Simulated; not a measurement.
# SiO2: a line through an energy map, part 2 of 2

Aim: follow the energy of SiO2 (P3_121, No. 152; 9 atoms in the cell) along one coordinate, equal normal strain along x, y and z, with the other held at amplitude of mode 9 (336 cm⁻¹) = 0.045 Å.

DFT LDA, scalar-relativistic, plane waves, PAW. The steps go on from the part before.

### Step 7. Point (0.045 Å, 0.00 %)

input.yaml reads:

```yaml
crystal:
  lattice:
    - [4.8649246827, 0.0, 0.0]
    - [-2.4324623414, 4.2131483627, 0.0]
    - [0.0, 0.0, 5.3638530568]
  atoms:
    - { symbol: Si, position: [0.4737410248, 0.0, 0.3333333333] }
    - { symbol: Si, position: [0.0, 0.4737410248, 0.6666666667] }
    - { symbol: Si, position: [0.5262589752, 0.5262589752, 0.0] }
    - { symbol: O, position: [0.417232503, 0.2786705749, 0.2280492931] }
    - { symbol: O, position: [0.7213294251, 0.1385619281, 0.5613826264] }
    - { symbol: O, position: [0.8614380719, 0.582767497, 0.8947159598] }
    - { symbol: O, position: [0.2786705749, 0.417232503, 0.7719507069] }
    - { symbol: O, position: [0.1385619281, 0.7213294251, 0.4386173736] }
    - { symbol: O, position: [0.582767497, 0.8614380719, 0.1052840402] }
basis:
  ecutwfc: 520.0
kpoints:
  mp_grid: { grid: [6, 6, 4] }
hamiltonian:
  xc: lda
  pseudopotentials: { kind: paw, paw: { folder: soft_1 } }
scf:
  occupations: { method: gaussian, width: 0.05 }
output:
  forces: true
  stress: true
  eigenvalues: true
  write_density: true
  write_potential: true
  elf: true
  volumetric_format: npy
```

The run is started by

```console
$ dft run input.yaml --threads 2 --pin off --max-ram 4096MiB --backend cpu --events-out ev --progress --plain --runs-dir out
```

Log:

```text
Warning: <dir> the record states the generating functional pbe (its physics header spells it `PBE`), which answers neither for hamiltonian.xc's functional nor for the lda family's — results may be inconsistent (PPs are generated against a specific XC)
Warning: <dir> the record states the generating functional pbe (its physics header spells it `PBE`), which answers neither for hamiltonian.xc's functional nor for the lda family's — results may be inconsistent (PPs are generated against a specific XC)
Warning: RAYON_NUM_THREADS=2 ignored (pool sized by the plan → 2); use --threads N
Engine: dft, aarch64-unknown-linux-gnu
Pseudopotentials: kind: paw
Pseudopotential: Si, paw, valence charge 4, recommended cutoff 420 eV (normal), <dir>
Pseudopotential: O, paw, valence charge 6, recommended cutoff 420 eV (normal), <dir>
Functional definition: SPW92
  exchange = slater_x
  correlation = pw_c
Crystal: 9 atoms, lattice volume = 109.941 Å³
Basis set: ecut = 520 eV, 2953 PW (Γ)
Bands: 33, of which v1, the nominal top of the filled ones, is band 24 counted from 1 (23 counted from 0)
Symmetry: 6 space group operations
Space group: P3121 (ITA 152), of the structure as read, at distance tolerance 4.8e-5 Å
k-points: 24 of 144 (time reversal used)
Non-local potential: Si, projectors of the file, l = 0: 2, l = 1: 2, l = 2: 1
Non-local potential: O, projectors of the file, l = 0: 2, l = 1: 2, l = 2: 1
PAW form: soft (Blöchl's): semilocal exchange-correlation on the pseudo side does not see the compensation charge
PAW frozen core: Si, regenerated for the run's functional, and the local potential with it (the file was generated under x = pbe(κ = 0.804, μ = 0.2195149727645171), c = pbe(β = 0.06672455060314922))
PAW frozen core: O, regenerated for the run's functional, and the local potential with it (the file was generated under x = pbe(κ = 0.804, μ = 0.2195149727645171), c = pbe(β = 0.06672455060314922))
PAW one-centre angular grid: Si, 110 points (default); XC on 64 Gauss nodes
PAW one-centre angular grid: O, 110 points (default); XC on 64 Gauss nodes
Initial density: superposition of atomic densities (chi_scale 0.1, normalization cell, long waves kept (reshape's long-wave potential 0.01 eV rms))
Initial wavefunctions: pseudopotential atomic-orbital guess
Functional: x = slater, c = lda
SCF iter   1: F=—  HF=-5172.858941 eV  |F-HF|=—  |Δ(HF+E_count)|=         —  Δρ=1.27e-1  dr2=1.57e1  ethr=3.10e-3  ⟨swp⟩=6.8  Hψ=4154  notcnv=0  defer=12
preconditioner: auto → Resta (q_TF=auto, 2.376 Å⁻¹)  ε∞=2.9  [insulator: Δε(μ)=7.221 eV  Ē_g=18.008 eV  σ=0.050 eV  W_gap=1.00  n_scr=22 (ndim 8)  ℏωp=24.5 eV  f_vac=0.000  D(μ)=0.00/eV (n_scr^D=0)  ε∞_Penn≈2.9]
SCF iter   2: F=—  HF=-5168.402831 eV  |F-HF|=—  |Δ(HF+E_count)|=    4.46e0  Δρ=4.34e-2  dr2=8.61e-1  ethr=3.10e-3  ⟨swp⟩=3.3  Hψ=1903  notcnv=0  defer=64
SCF iter   3: F=—  HF=-5168.215959 eV  |F-HF|=—  |Δ(HF+E_count)|=   1.87e-1  Δρ=2.07e-2  dr2=2.65e-1  ethr=1.79e-3  ⟨swp⟩=2.0  Hψ=876  notcnv=0  defer=64
SCF iter   4: F=—  HF=-5168.156241 eV  |F-HF|=—  |Δ(HF+E_count)|=   5.97e-2  Δρ=1.45e-3  dr2=1.63e-3  ethr=5.52e-4  ⟨swp⟩=3.2  Hψ=1453  notcnv=0  defer=64
SCF iter   5: F=—  HF=-5168.157225 eV  |F-HF|=—  |Δ(HF+E_count)|=   9.83e-4  Δρ=2.33e-4  dr2=1.05e-4  ethr=3.39e-6  ⟨swp⟩=2.2  Hψ=1170  notcnv=0  defer=64
SCF iter   6: F=—  HF=-5168.157250 eV  |F-HF|=—  |Δ(HF+E_count)|=   2.50e-5  Δρ=6.47e-5  dr2=7.19e-6  ethr=2.19e-7  ⟨swp⟩=2.4  Hψ=1237  notcnv=0  defer=64
SCF iter   7: F=—  HF=-5168.157248 eV  |F-HF|=—  |Δ(HF+E_count)|=   2.22e-6  Δρ=8.76e-6  dr2=9.88e-8  ethr=2.08e-10  ⟨swp⟩=19.0  Hψ=7620  notcnv=0
SCF iter   8: F=-5168.157248 eV  HF=-5168.157248 eV  |F-HF|=6.82e-10  |Δ(HF+E_count)|=   5.85e-8  Δρ=1.47e-6  dr2=2.25e-9  ethr=2.06e-10  ⟨swp⟩=7.5  Hψ=5184  notcnv=0
SCF 1 converged in 8 iterations: F = -5168.157248 eV  dr2 = 2.25e-9
SCF converged after 8 iterations
Free energy (F): -5168.157248 eV
Harris-Foulkes:  -5168.157248 eV  (|F-HF|=6.82e-10)
Internal energy: -5168.157248 eV  (E = F + TS)
E sigma→0 (E₀):  -5168.157248 eV
Fermi energy:    5.353590 eV
--- Per-component energies (eV) ---
  E_band       = -206.258409
  E_kinetic    = 1160.276937
  E_local      = -2864.314491  (includes V_loc(G=0)·N_el)
  E_nonlocal   = 397.879779
  E_hartree    = 1037.002082
  E_xc         = -593.219194
  E_vxc        = -691.160576  (∫ρ·V_xc dr)
  E_paw        = -2373.812426  (= ΣΔE_a)
  E_vpaw       = -282.946874  (= ΣTr[D̂ρ^β])
  E_aug_tail   = 0.001368  (compensation charges beyond the density's cutoff)
  E_ewald      = -1932.805824
  E_core_change = 0.834521  (= ΣΔE_core)
  E_smearing   = -0.000000  (= −TS)
  E_closure    = 0.000000  (closes the sum)
  Σ components = -5168.157248   (vs F -5168.157248, Δ=0.00e0)
--- Forces (eV/Å), atoms counted from 1 ---
  atom   1  Si    -0.49775056    -0.00000000     0.00000000
  atom   2  Si     0.24887528    -0.43106463    -0.00000000
  atom   3  Si     0.24887528     0.43106463     0.00000000
  atom   4  O     -0.15561624    -0.04853430    -0.24187471
  atom   5  O      0.11984005    -0.11050046    -0.24187471
  atom   6  O      0.03577618     0.15903476    -0.24187471
  atom   7  O      0.03577618    -0.15903476     0.24187471
  atom   8  O     -0.15561624     0.04853430     0.24187471
  atom   9  O      0.11984005     0.11050046     0.24187471
  max |Σ_I F_I| component: 1.39e-16 eV/Å
--- Stress (GPa, compression-positive) ---
        0.448418       0.000000       0.000000
        0.000000       0.448418       0.000000
        0.000000       0.000000      -0.440006
  P = ⅓ Tr σ = 0.1523 GPa (1.523 kbar)
--- Band table (eV; the first three rows and the last of 24) ---
  k-point 0: bands = ["-16.7779", "-15.1507", "-15.1507", "-14.5068", "-14.4190", "-14.4190", "-5.6989", "-5.6989", "-3.0442", "-2.8325", "-2.8325", "-2.7572", "-0.6538", "-0.6538", "-0.1937", "0.0900", "1.0272", "1.0331", "1.0331", "1.4672", "1.4672", "1.4762", "2.1525", "2.1525", "8.2352", "11.2634", "11.2634", "12.4393", "12.4393", "13.3383", "14.1629", "14.4399", "14.4899"]
  k-point 1: bands = ["-16.6472", "-15.7395", "-14.6756", "-14.5020", "-14.4591", "-14.3791", "-6.4791", "-4.6920", "-3.2484", "-3.0545", "-2.8710", "-2.5162", "-0.7310", "-0.3674", "-0.1098", "0.2910", "0.6815", "0.9512", "0.9786", "1.0251", "1.3411", "1.6725", "2.2911", "2.3049", "8.8509", "11.1354", "11.1837", "11.7405", "12.9128", "12.9469", "13.8010", "13.9515", "14.6769"]
  k-point 2: bands = ["-16.2779", "-16.2779", "-14.4888", "-14.4868", "-14.4868", "-14.3621", "-6.7743", "-3.7909", "-3.7909", "-3.0735", "-3.0735", "-2.3395", "-0.3399", "-0.3399", "-0.2784", "0.5048", "0.5048", "0.7127", "0.7127", "0.9852", "1.1823", "2.0964", "2.0964", "2.4147", "10.2155", "10.2155", "10.9769", "11.8959", "11.8959", "13.3436", "13.5715", "14.1459", "14.1459"]
  k-point 23: bands = ["-16.1154", "-15.4939", "-15.4939", "-14.6360", "-14.4774", "-14.4774", "-5.1752", "-5.1752", "-3.9538", "-2.6718", "-2.6718", "-2.5267", "-0.9431", "-0.4088", "-0.4088", "0.4915", "0.4915", "0.5438", "1.4361", "1.5141", "1.5141", "1.7522", "1.8411", "1.8411", "11.4008", "11.9218", "11.9218", "12.1130", "12.1130", "12.4843", "13.2923", "13.2923", "14.1284"]
```

Wall time 16 s (2 threads of Arm Neoverse N1, shared host); peak memory 0.37 GiB.

Density in a lattice plane of the grid's cell (edges 4.86 and 5.36 Å, at 0.000 of the third edge), which holds Si.

Values in e/Å³, 12 rows by 10 columns:
```
0.02 0.02 0.01 0.01 0.02 0.05 0.12 0.12 0.05 0.02
0.02 0.02 0.01 0.01 0.01 0.02 0.04 0.04 0.03 0.02
0.02 0.02 0.01 0.01 0.02 0.05 0.12 0.12 0.05 0.02
0.02 0.02 0.02 0.03 0.05 0.19 0.54 0.54 0.18 0.04
0.02 0.02 0.05 0.08 0.12 0.44 1.47 1.45 0.35 0.06
0.02 0.04 0.10 0.19 0.25 0.56 1.33 1.13 0.29 0.05
0.02 0.05 0.15 0.30 0.26 0.32 0.63 0.42 0.13 0.03
0.02 0.05 0.15 0.31 0.18 0.13 0.29 0.22 0.07 0.02
0.02 0.05 0.14 0.30 0.26 0.32 0.63 0.42 0.13 0.03
0.02 0.04 0.10 0.19 0.25 0.56 1.33 1.13 0.29 0.05
0.02 0.02 0.05 0.08 0.12 0.44 1.47 1.45 0.35 0.06
0.02 0.02 0.02 0.03 0.05 0.19 0.54 0.54 0.18 0.04
```
Columns run along the first of these edges and rows up along the second, over one cell in 10 and 12 even steps from the bottom left corner. Atoms in the plane (fractional): Si at (0.47, 0.33).

ELF in the same plane.

Ten even steps from ' ' (0.00) to '@' (0.86):
```
                    ..--++**####**++::..    
                      ....::::::::..        
                                            
                                            
                      ..--======--::..      
                    ::==**%%%%%%%%**--..    
                    ::++%%@@@@@@@@%%**--..  
            ..    ..--**%%@@@@@@@@@@##++..  
        ..::::::....--**%%@@@@@@@@@@%%++::  
      ..::------::::--**%%@@@@@@@@%%##==..  
      ..::----==--..::==##%%@@%%%%**++::    
        ..::::--::....::--++**++==--::      
          ....::....----..::::::....        
          ..::::....::::::::----::..        
        ..::----::....::++######++==::..    
      ..::--====--::::++##@@@@@@%%##**--..  
      ..::------::::--**%%@@@@@@@@@@##++..  
        ....::......--**%%@@@@@@@@@@%%++::  
                  ..--**%%@@@@@@@@@@##==..  
                    ::++%%@@@@@@@@%%**::    
```
Columns run along the first of these edges and rows up along the second, over one cell in 22 and 20 even steps from the bottom left corner. Atoms in the plane (fractional): Si at (0.47, 0.33).

Both are smooth fields of the valence electrons: close to the nuclei they are not physical.

The highest ELF values outside the cores: 0.86 beside O, off the lines to its neighbours, 0.6 Å from O; 0.86 on the O–Si line, 0.7 Å from O.

That is 0.07 eV from the zero.

### Step 8. Point (0.045 Å, 0.83 %)

Edit input.yaml of step 7 so:

```diff
@@ -2,5 +2,5 @@
   lattice:
-    - [4.8649246827, 0.0, 0.0]
-    - [-2.4324623414, 4.2131483627, 0.0]
-    - [0.0, 0.0, 5.3638530568]
+    - [4.9053035576, 0.0, 0.0]
+    - [-2.4526517788, 4.2481174941, 0.0]
+    - [0.0, 0.0, 5.4083730372]
   atoms:
@@ -28,5 +28 @@
   eigenvalues: true
-  write_density: true
-  write_potential: true
-  elf: true
-  volumetric_format: npy
```

The run is started by

```console
$ dft run input.yaml --threads 2 --pin off --max-ram 4096MiB --backend cpu --events-out ev --progress --plain --runs-dir out
```

Log (excerpt; [...] marks lines left out):

```text
[...]
SCF converged after 8 iterations
Free energy (F): -5168.117803 eV
[...]
E sigma→0 (E₀):  -5168.117803 eV
Fermi energy:    5.039452 eV
[...]
--- Forces (eV/Å), atoms counted from 1 ---
  atom   1  Si    -0.49301843     0.00000000    -0.00000000
  atom   2  Si     0.24650922    -0.42696649     0.00000000
  atom   3  Si     0.24650922     0.42696649     0.00000000
  atom   4  O      0.08534740    -0.08143858    -0.40725851
  atom   5  O      0.02785417     0.11463231    -0.40725851
  atom   6  O     -0.11320158    -0.03319373    -0.40725851
  atom   7  O     -0.11320158     0.03319373     0.40725851
  atom   8  O      0.08534740     0.08143858     0.40725851
[...]
--- Stress (GPa, compression-positive) ---
       -4.243194       0.000000      -0.000000
        0.000000      -4.243194       0.000000
       -0.000000       0.000000      -5.400902
  P = ⅓ Tr σ = -4.6291 GPa (-46.291 kbar)
--- Band table (eV; the first three rows and the last of 24) ---
[...]
```

It took 9 s on 2 threads of Arm Neoverse N1, shared host; peak memory 0.37 GiB.

On the map this point reads 0.11 eV.

### Step 9. The run at (0.045 Å, 1.67 %)

Edit input.yaml of step 8 so:

```diff
@@ -2,5 +2,5 @@
   lattice:
-    - [4.9053035576, 0.0, 0.0]
-    - [-2.4526517788, 4.2481174941, 0.0]
-    - [0.0, 0.0, 5.4083730372]
+    - [4.9461689249, 0.0, 0.0]
+    - [-2.4730844625, 4.2835079404, 0.0]
+    - [0.0, 0.0, 5.4534294028]
   atoms:
```

The run is started by

```console
$ dft run input.yaml --threads 2 --pin off --max-ram 4096MiB --backend cpu --events-out ev --progress --plain --runs-dir out
```

Log (excerpt; [...] marks lines left out):

```text
Warning: <dir> the record states the generating functional pbe (its physics header spells it `PBE`), which answers neither for hamiltonian.xc's functional nor for the lda family's — results may be inconsistent (PPs are generated against a specific XC)
[...]
Warning: RAYON_NUM_THREADS=2 ignored (pool sized by the plan → 2); use --threads N
[...]
[... 4 set-up lines as earlier in the session ...]
[...]
Crystal: 9 atoms, lattice volume = 115.542 Å³
Basis set: ecut = 520 eV, 3099 PW (Γ)
Bands: 33, of which v1, the nominal top of the filled ones, is band 24 counted from 1 (23 counted from 0)
[... 1 set-up line as earlier in the session ...]
Space group: P3121 (ITA 152), of the structure as read, at distance tolerance 4.9e-5 Å
k-points: 24 of 144 (time reversal used)
[...]
SCF iter   1: F=—  HF=-5172.280113 eV  |F-HF|=—  |Δ(HF+E_count)|=         —  Δρ=1.19e-1  dr2=1.48e1  ethr=3.10e-3  ⟨swp⟩=6.6  Hψ=4111  notcnv=0  defer=7
[...]
SCF iter   8: F=-5167.996586 eV  HF=-5167.996586 eV  |F-HF|=9.45e-10  |Δ(HF+E_count)|=   5.44e-8  Δρ=1.38e-6  dr2=1.83e-9  ethr=2.08e-10  ⟨swp⟩=13.0  Hψ=4117  notcnv=0
[...]
SCF converged after 8 iterations
Free energy (F): -5167.996586 eV
[...]
E sigma→0 (E₀):  -5167.996586 eV
Fermi energy:    4.726007 eV
[...]
--- Forces (eV/Å), atoms counted from 1 ---
  atom   1  Si    -0.48659380    -0.00000000    -0.00000000
  atom   2  Si     0.24329690    -0.42140259    -0.00000000
  atom   3  Si     0.24329690     0.42140259    -0.00000000
  atom   4  O      0.30932335    -0.11227457    -0.56009675
  atom   5  O     -0.05742905     0.32401916    -0.56009675
  atom   6  O     -0.25189430    -0.21174459    -0.56009675
  atom   7  O     -0.25189430     0.21174459     0.56009675
  atom   8  O      0.30932335     0.11227457     0.56009675
[...]
--- Stress (GPa, compression-positive) ---
       -8.486155      -0.000000      -0.000000
       -0.000000      -8.486155      -0.000000
       -0.000000      -0.000000      -9.880819
  P = ⅓ Tr σ = -8.9510 GPa (-89.510 kbar)
--- Band table (eV; the first three rows and the last of 24) ---
[...]
```

Wall time 9.2 s (2 threads of Arm Neoverse N1, shared host); peak memory 0.37 GiB.

On the map this point reads 0.23 eV.

### Step 10. Point (0.045 Å, 2.50 %)

Edit input.yaml of step 9 so:

```diff
@@ -2,5 +2,5 @@
   lattice:
-    - [4.9461689249, 0.0, 0.0]
-    - [-2.4730844625, 4.2835079404, 0.0]
-    - [0.0, 0.0, 5.4534294028]
+    - [4.9865477998, 0.0, 0.0]
+    - [-2.4932738999, 4.3184770718, 0.0]
+    - [0.0, 0.0, 5.4979493832]
   atoms:
```

The run is started by

```console
$ dft run input.yaml --threads 2 --pin off --max-ram 4096MiB --backend cpu --events-out ev --progress --plain --runs-dir out
```

Log (excerpt; [...] marks lines left out):

```text
[...]
SCF converged after 8 iterations
Free energy (F): -5167.802591 eV
[...]
E sigma→0 (E₀):  -5167.802591 eV
Fermi energy:    4.420524 eV
[...]
--- Forces (eV/Å), atoms counted from 1 ---
  atom   1  Si    -0.47878027     0.00000000    -0.00000000
  atom   2  Si     0.23939014    -0.41463588     0.00000000
  atom   3  Si     0.23939014     0.41463588     0.00000000
  atom   4  O      0.51208526    -0.14043699    -0.69752663
  atom   5  O     -0.13442063     0.51369734    -0.69752663
  atom   6  O     -0.37766463    -0.37326035    -0.69752663
  atom   7  O     -0.37766463     0.37326035     0.69752663
  atom   8  O      0.51208526     0.14043699     0.69752663
[...]
--- Stress (GPa, compression-positive) ---
      -12.220742       0.000000      -0.000000
        0.000000     -12.220742       0.000000
       -0.000000       0.000000     -13.816730
  P = ⅓ Tr σ = -12.7527 GPa (-127.527 kbar)
--- Band table (eV; the first three rows and the last of 24) ---
[...]
```

It took 9.9 s on 2 threads of Arm Neoverse N1, shared host; peak memory 0.37 GiB.

On the map this point reads 0.43 eV.

### Step 11. Results

This closing draws on all 2 parts.

```
equal normal strain along x, y and z (%)  step  energy (eV)  slope (eV per %)  pressure (GPa)  band gap on the k-mesh (eV)  largest force on an atom (eV/Å)
                                   −2.50     3         0.50             −0.35            18.1                         6.27                             1.07
                                   −1.67     4         0.26             −0.23            11.5                         6.11                             0.72
                                   −0.83     6         0.12             −0.11             5.5                         5.94                             0.50
                                    0.00     7         0.07              0.00             0.2                         5.76                             0.50
                                    0.83     8         0.11              0.10            −4.6                         5.59                             0.49
                                    1.67     9         0.23              0.19            −9.0                         5.40                             0.65
                                    2.50    10         0.43              0.28           −12.8                         5.21                             0.88
```

Energies count from the relaxed high-symmetry cell. Slopes come from the forces (and the stress, where the cell changes), not from differences of energies.

| run | outcome |
| --- | --- |
| step 5, run with ecutwfc 25.7 Ry (against step 4) | +52.2 meV/atom |

**Reading.** The lowest point of the line is at 0.00 %, 0.07 eV from the zero. A fit to energies and slopes at the lowest point and its two neighbours puts the minimum at 0.025 %, with a curvature of about 0.12 eV per %². The highest point computed, at −2.50 %, lies 0.43 eV above the lowest. This is one cut through a surface in two coordinates; the map's lowest point lies off it. With the other coordinates free, the energies away from the reference would be the same or lower.

The gaps are Kohn-Sham values of a semilocal functional, not quasiparticle or optical gaps. Such gaps usually fall short of the measured ones.
